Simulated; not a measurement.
# WS2: symmetry broken, then relaxed and further scans, part 3 of 4

Aim: for WS2, disturb the structure and relax it again.

DFT r2SCAN, scalar-relativistic, plane waves, PAW. The steps go on from the part before.

## 6. The reference: the undisturbed cell on the scan's mesh

input.yaml

```yaml
crystal:
  lattice:
    - [3.1810953792, 0.0, 0.0]
    - [-1.5905476896, 2.7549094103, 0.0]
    - [0.0, 0.0, 33.9014798581]
  atoms:
    - { symbol: W, position: [0.3333333333, 0.6666666667, 0.0] }
    - { symbol: W, position: [0.3333333333, 0.6666666667, 0.5] }
    - { symbol: S, position: [0.6666666667, 0.3333333333, 0.4540112449] }
    - { symbol: S, position: [0.6666666667, 0.3333333333, 0.9540112449] }
    - { symbol: S, position: [0.6666666667, 0.3333333333, 0.0459887551] }
    - { symbol: S, position: [0.6666666667, 0.3333333333, 0.5459887551] }
basis:
  ecutwfc: 500
kpoints:
  mp_grid: { grid: [12, 12, 1] }
hamiltonian:
  xc: r2scan
scf:
  occupations: { method: gaussian, width: 0.05 }
output:
  forces: true
  stress: true
  eigenvalues: true
```

The run is started by

```sh
> dft run input.yaml --threads 2 --pin off --max-ram 5120MiB --backend cpu --events-out ev --progress --plain --runs-dir out
```

The log of the run:

```text
Warning: RAYON_NUM_THREADS=2 ignored (pool sized by the plan → 2); use --threads N
Engine: dft, x86_64-unknown-linux-gnu
Pseudopotentials: kind: paw
Pseudopotential: W, paw, valence charge 14, recommended cutoff 500 eV (meta_gga), W.paw
Pseudopotential: S, paw, valence charge 6, recommended cutoff 500 eV (meta_gga), S.paw
Functional definition: r2SCAN
  parameter k0 = 0.174
  parameter k1 = 0.065
  parameter a1 = 4.9479
  exchange = r2scan_x(k0 = k0, k1 = k1, a1 = a1)
  correlation = r2scan_c
Crystal: 6 atoms, lattice volume = 297.100 Å³
Basis set: ecut = 500 eV, 7521 PW (Γ), exchange–correlation on 96×96×1000 points (64 copies of the dense FFT grid, shifted against one another)
Bands: 32, of which v1, the nominal top of the filled ones, is band 26 counted from 1 (25 counted from 0)
Symmetry: 24 space group operations
Space group: P-6m2 (ITA 187), of the structure as read, at distance tolerance 6.7e-5 Å
k-points: 19 of 144 (time reversal used)
Non-local potential: W, projectors of the file, l = 0: 3, l = 1: 2, l = 2: 2, l = 3: 1
Non-local potential: S, projectors of the file, l = 0: 2, l = 1: 2, l = 2: 2
PAW form: soft (Blöchl's): semilocal exchange-correlation on the pseudo side does not see the compensation charge
PAW frozen core: W, regenerated for the run's functional (the file was generated under x = pbe(κ = 0.804, μ = 0.2195149727645171), c = pbe(β = 0.06672455060314922))
PAW frozen core: S, regenerated for the run's functional (the file was generated under x = pbe(κ = 0.804, μ = 0.2195149727645171), c = pbe(β = 0.06672455060314922))
PAW one-centre angular grid: W, 590 points (default); XC on 160 Gauss nodes
PAW one-centre angular grid: S, 302 points (default); XC on 160 Gauss nodes
Initial density: superposition of atomic densities (neutral atoms: chi_scale 0, normalization atom), corrected by the library's trained network
Initial wavefunctions: pseudopotential atomic-orbital guess
Functional: x = r2scan, c = r2scan; τ floored in thin density (d = 2e-4 eV/Å³)
SCF iter   1: F=—  HF=-24423.084569 eV  |F-HF|=—  |Δ(HF+E_count)|=         —  Δρ=4.98e-3  dr2=7.39e-2  dr2_τ=1.71e-1  ethr=1.77e-3  ⟨swp⟩=9.4  Hψ=3358  notcnv=0
preconditioner: auto → Resta (q_TF=auto, 2.041 Å⁻¹)  ε∞=3.2  [insulator: Δε(μ)=1.867 eV  Ē_g=8.783 eV  σ=0.050 eV  W_gap=1.00  n_scr=22 (ndim 8)  ℏωp=12.9 eV  f_vac=0.610  D(μ)=0.00/eV (n_scr^D=0)  ε∞_Penn≈3.2  vacuum switching on, ρ_ref=5.6e-3 e/Å³]
SCF iter   2: F=—  HF=-24423.220190 eV  |F-HF|=—  |Δ(HF+E_count)|=   1.36e-1  Δρ=3.13e-3  dr2=3.69e-2  dr2_τ=4.95e-3  ethr=1.42e-4  ⟨swp⟩=3.2  Hψ=1385  notcnv=0  defer=32
SCF iter   3: F=—  HF=-24423.219820 eV  |F-HF|=—  |Δ(HF+E_count)|=   3.70e-4  Δρ=1.98e-3  dr2=4.28e-3  dr2_τ=4.95e-4  ethr=7.10e-5  ⟨swp⟩=2.0  Hψ=839  notcnv=0  defer=32
SCF iter   4: F=—  HF=-24423.227328 eV  |F-HF|=—  |Δ(HF+E_count)|=   7.51e-3  Δρ=2.48e-4  dr2=3.50e-4  dr2_τ=3.15e-5  ethr=8.23e-6  ⟨swp⟩=2.7  Hψ=1346  notcnv=0  defer=32
SCF iter   5: F=—  HF=-24423.227467 eV  |F-HF|=—  |Δ(HF+E_count)|=   1.38e-4  Δρ=6.14e-5  dr2=1.80e-5  dr2_τ=5.86e-7  ethr=6.73e-7  ⟨swp⟩=2.4  Hψ=937  notcnv=0  defer=32
SCF iter   6: F=—  HF=-24423.227503 eV  |F-HF|=—  |Δ(HF+E_count)|=   3.67e-5  Δρ=1.20e-5  dr2=1.39e-6  dr2_τ=2.29e-8  ethr=3.46e-8  ⟨swp⟩=3.5  Hψ=1379  notcnv=0  defer=32
SCF iter   7: F=-24423.227509 eV  HF=-24423.227509 eV  |F-HF|=4.28e-8  |Δ(HF+E_count)|=   5.38e-6  Δρ=4.83e-6  dr2=6.32e-8  dr2_τ=1.99e-8  ethr=1.92e-10  ⟨swp⟩=11.2  Hψ=3875  notcnv=0
SCF 1 converged in 7 iterations: F = -24423.227509 eV  dr2 = 6.32e-8
SCF converged after 7 iterations
Free energy (F): -24423.227509 eV
Harris-Foulkes:  -24423.227509 eV  (|F-HF|=4.28e-8)
Internal energy: -24423.227509 eV  (E = F + TS)
E sigma→0 (E₀):  -24423.227509 eV
Fermi energy:    1.073802 eV
--- Per-component energies (eV) ---
  E_band       = -975.014404
  E_kinetic    = 1332.617713
  E_local      = -24843.565450  (includes V_loc(G=0)·N_el)
  E_nonlocal   = 115.408371
  E_hartree    = 11781.248315
  E_xc         = -866.186023
  E_vxc        = -899.813520  (∫ρ·V_xc dr)
  E_paw        = -19624.367751  (= ΣΔE_a)
  E_vpaw       = -287.146984  (= ΣTr[D̂ρ^β])
  E_aug_tail   = -0.000095  (compensation charges beyond the density's cutoff)
  E_vtau       = 45.004967  (kinetic-family band-sum trace: ∫τ·v_τ [+ j·A + Jᵃ·Aᵃ] dr)
  E_ewald      = 7683.232375
  E_core_change = -1.614965  (= ΣΔE_core)
  E_smearing   = -0.000000  (= −TS)
  E_closure    = -0.000000  (closes the sum)
  Σ components = -24423.227509   (vs F -24423.227509, Δ=0.00e0)
--- Forces (eV/Å), atoms counted from 1 ---
  atom   1  W      0.00000000     0.00000000    -0.00000000
  atom   2  W      0.00000000     0.00000000    -0.00000000
  atom   3  S      0.00000000     0.00000000    -0.00084008
  atom   4  S     -0.00000000     0.00000000    -0.00084008
  atom   5  S      0.00000000    -0.00000000     0.00084008
  atom   6  S      0.00000000    -0.00000000     0.00084008
  max |Σ_I F_I| component: 6.94e-17 eV/Å
--- Stress (GPa, compression-positive) ---
        0.000329      -0.000000      -0.000000
       -0.000000       0.000329       0.000000
       -0.000000       0.000000       0.002912
  P = ⅓ Tr σ = 0.0012 GPa (0.012 kbar)
--- Band table (eV; the first three rows and the last of 19) ---
  k-point 0: bands = ["-75.7695", "-75.7695", "-39.4040", "-39.4040", "-39.2486", "-39.2486", "-39.2486", "-39.2486", "-15.3837", "-15.3837", "-13.6340", "-13.6340", "-6.5000", "-6.5000", "-2.9485", "-2.9485", "-2.9485", "-2.9485", "-2.0934", "-2.0933", "-1.6601", "-1.6601", "-1.6601", "-1.6601", "0.1267", "0.1267", "3.2006", "3.2006", "3.2006", "3.2006", "3.3593", "3.3593"]
  k-point 1: bands = ["-75.7682", "-75.7682", "-39.3995", "-39.3995", "-39.2731", "-39.2731", "-39.2542", "-39.2542", "-15.2644", "-15.2644", "-13.5919", "-13.5919", "-6.3588", "-6.3588", "-3.2485", "-3.2485", "-2.8331", "-2.8331", "-2.5439", "-2.5439", "-1.8445", "-1.8445", "-1.4144", "-1.4144", "0.0588", "0.0588", "3.0937", "3.0938", "3.1220", "3.1220", "3.2517", "3.2517"]
  k-point 2: bands = ["-75.7648", "-75.7648", "-39.3871", "-39.3871", "-39.3398", "-39.3398", "-39.2697", "-39.2697", "-14.9249", "-14.9249", "-13.4724", "-13.4724", "-5.9799", "-5.9799", "-3.9458", "-3.9458", "-3.2275", "-3.2275", "-2.5149", "-2.5149", "-2.2769", "-2.2769", "-1.3760", "-1.3760", "-0.2308", "-0.2308", "2.7010", "2.7011", "3.0181", "3.0181", "3.1719", "3.1719"]
  k-point 18: bands = ["-75.7482", "-75.7482", "-39.5157", "-39.5157", "-39.4800", "-39.4800", "-39.3273", "-39.3273", "-12.8595", "-12.8595", "-12.7286", "-12.7286", "-5.9011", "-5.9011", "-5.4816", "-5.4816", "-4.5695", "-4.5695", "-3.9700", "-3.9700", "-3.2879", "-3.2879", "-2.3803", "-2.3803", "0.0985", "0.0985", "2.0218", "2.0218", "3.7307", "3.7307", "4.4225", "4.4225"]
```

Wall time 18 s (2 threads of Intel Xeon Platinum 8175M at 2.50GHz (Skylake/Cascade Lake), shared host); peak memory 1.1 GiB.

The cell is repeated 2 times, 6 atoms in all. Reference values: F = -24423.2275 eV; pressure 0.00 GPa; largest force 0.001 eV/Å; gap on the mesh 1.90 eV.

## 7. The disturbance

A zone-boundary wave of random shape, sigma 0.15 Å. Displacements in the unstrained cell, with the mean shift removed:

```csv
atom,ux (Å),uy (Å),uz (Å)
W1,-0.267,0.030,0.481
W2,0.267,-0.030,-0.481
S3,-0.512,0.213,-0.035
S4,0.512,-0.213,0.035
S5,0.155,-0.043,-0.103
S6,-0.155,0.043,0.103
```

## 8. Single point of the disturbed structure

input.yaml

```yaml
crystal:
  lattice:
    - [3.1810953792, 0.0, 0.0]
    - [-1.5905476896, 2.7549094103, 0.0]
    - [0.0, 0.0, 33.9014798581]
  atoms:
    - { symbol: W, position: [0.2546835777, 0.6774316113, 0.0142006121] }
    - { symbol: W, position: [0.4119830889, 0.6559017221, 0.4857993879] }
    - { symbol: S, position: [0.5444028465, 0.4105857591, 0.4529932915] }
    - { symbol: S, position: [0.7889304869, 0.2560809075, 0.9550291983] }
    - { symbol: S, position: [0.70765647, 0.3176792943, 0.042953242] }
    - { symbol: S, position: [0.6256768633, 0.3489873724, 0.5490242682] }
basis:
  ecutwfc: 500
kpoints:
  mp_grid: { grid: [12, 12, 1] }
hamiltonian:
  xc: r2scan
scf:
  occupations: { method: gaussian, width: 0.05 }
output:
  forces: true
  stress: true
  eigenvalues: true
```

The run is started by

```sh
> dft run input.yaml --threads 2 --pin off --max-ram 5120MiB --backend cpu --events-out ev --progress --plain --runs-dir out
```

The log of the run (excerpt; [...] marks lines left out):

```text
Warning: RAYON_NUM_THREADS=2 ignored (pool sized by the plan → 2); use --threads N
[...]
Pseudopotentials: kind: paw
Pseudopotential: W, paw, valence charge 14, recommended cutoff 500 eV (meta_gga), W.paw
Pseudopotential: S, paw, valence charge 6, recommended cutoff 500 eV (meta_gga), S.paw
Functional definition: r2SCAN
[...]
Crystal: 6 atoms, lattice volume = 297.100 Å³
[...]
  atom   3  S     33.84526634   -27.74360731   -47.19567540
  atom   4  S      0.01776964     0.36431538     0.63238206
  atom   5  S    -12.00140308    -4.87645150    14.32775075
  atom   6  S     -0.08110021     0.56463755    -2.57726191
[...]
--- Stress (GPa, compression-positive) ---
       24.378985      -4.426577     -26.720810
       -4.426577      22.068898      14.334822
      -26.720809      14.334822      32.174533
  P = ⅓ Tr σ = 26.2075 GPa (262.075 kbar)
--- Band table (eV; the first three rows and the last of 74) ---
[...]
```

Wall time 71 s (2 threads of Intel Xeon Platinum 8175M at 2.50GHz (Skylake/Cascade Lake), shared host); peak memory 1.4 GiB.

[end of part 3 of 4]
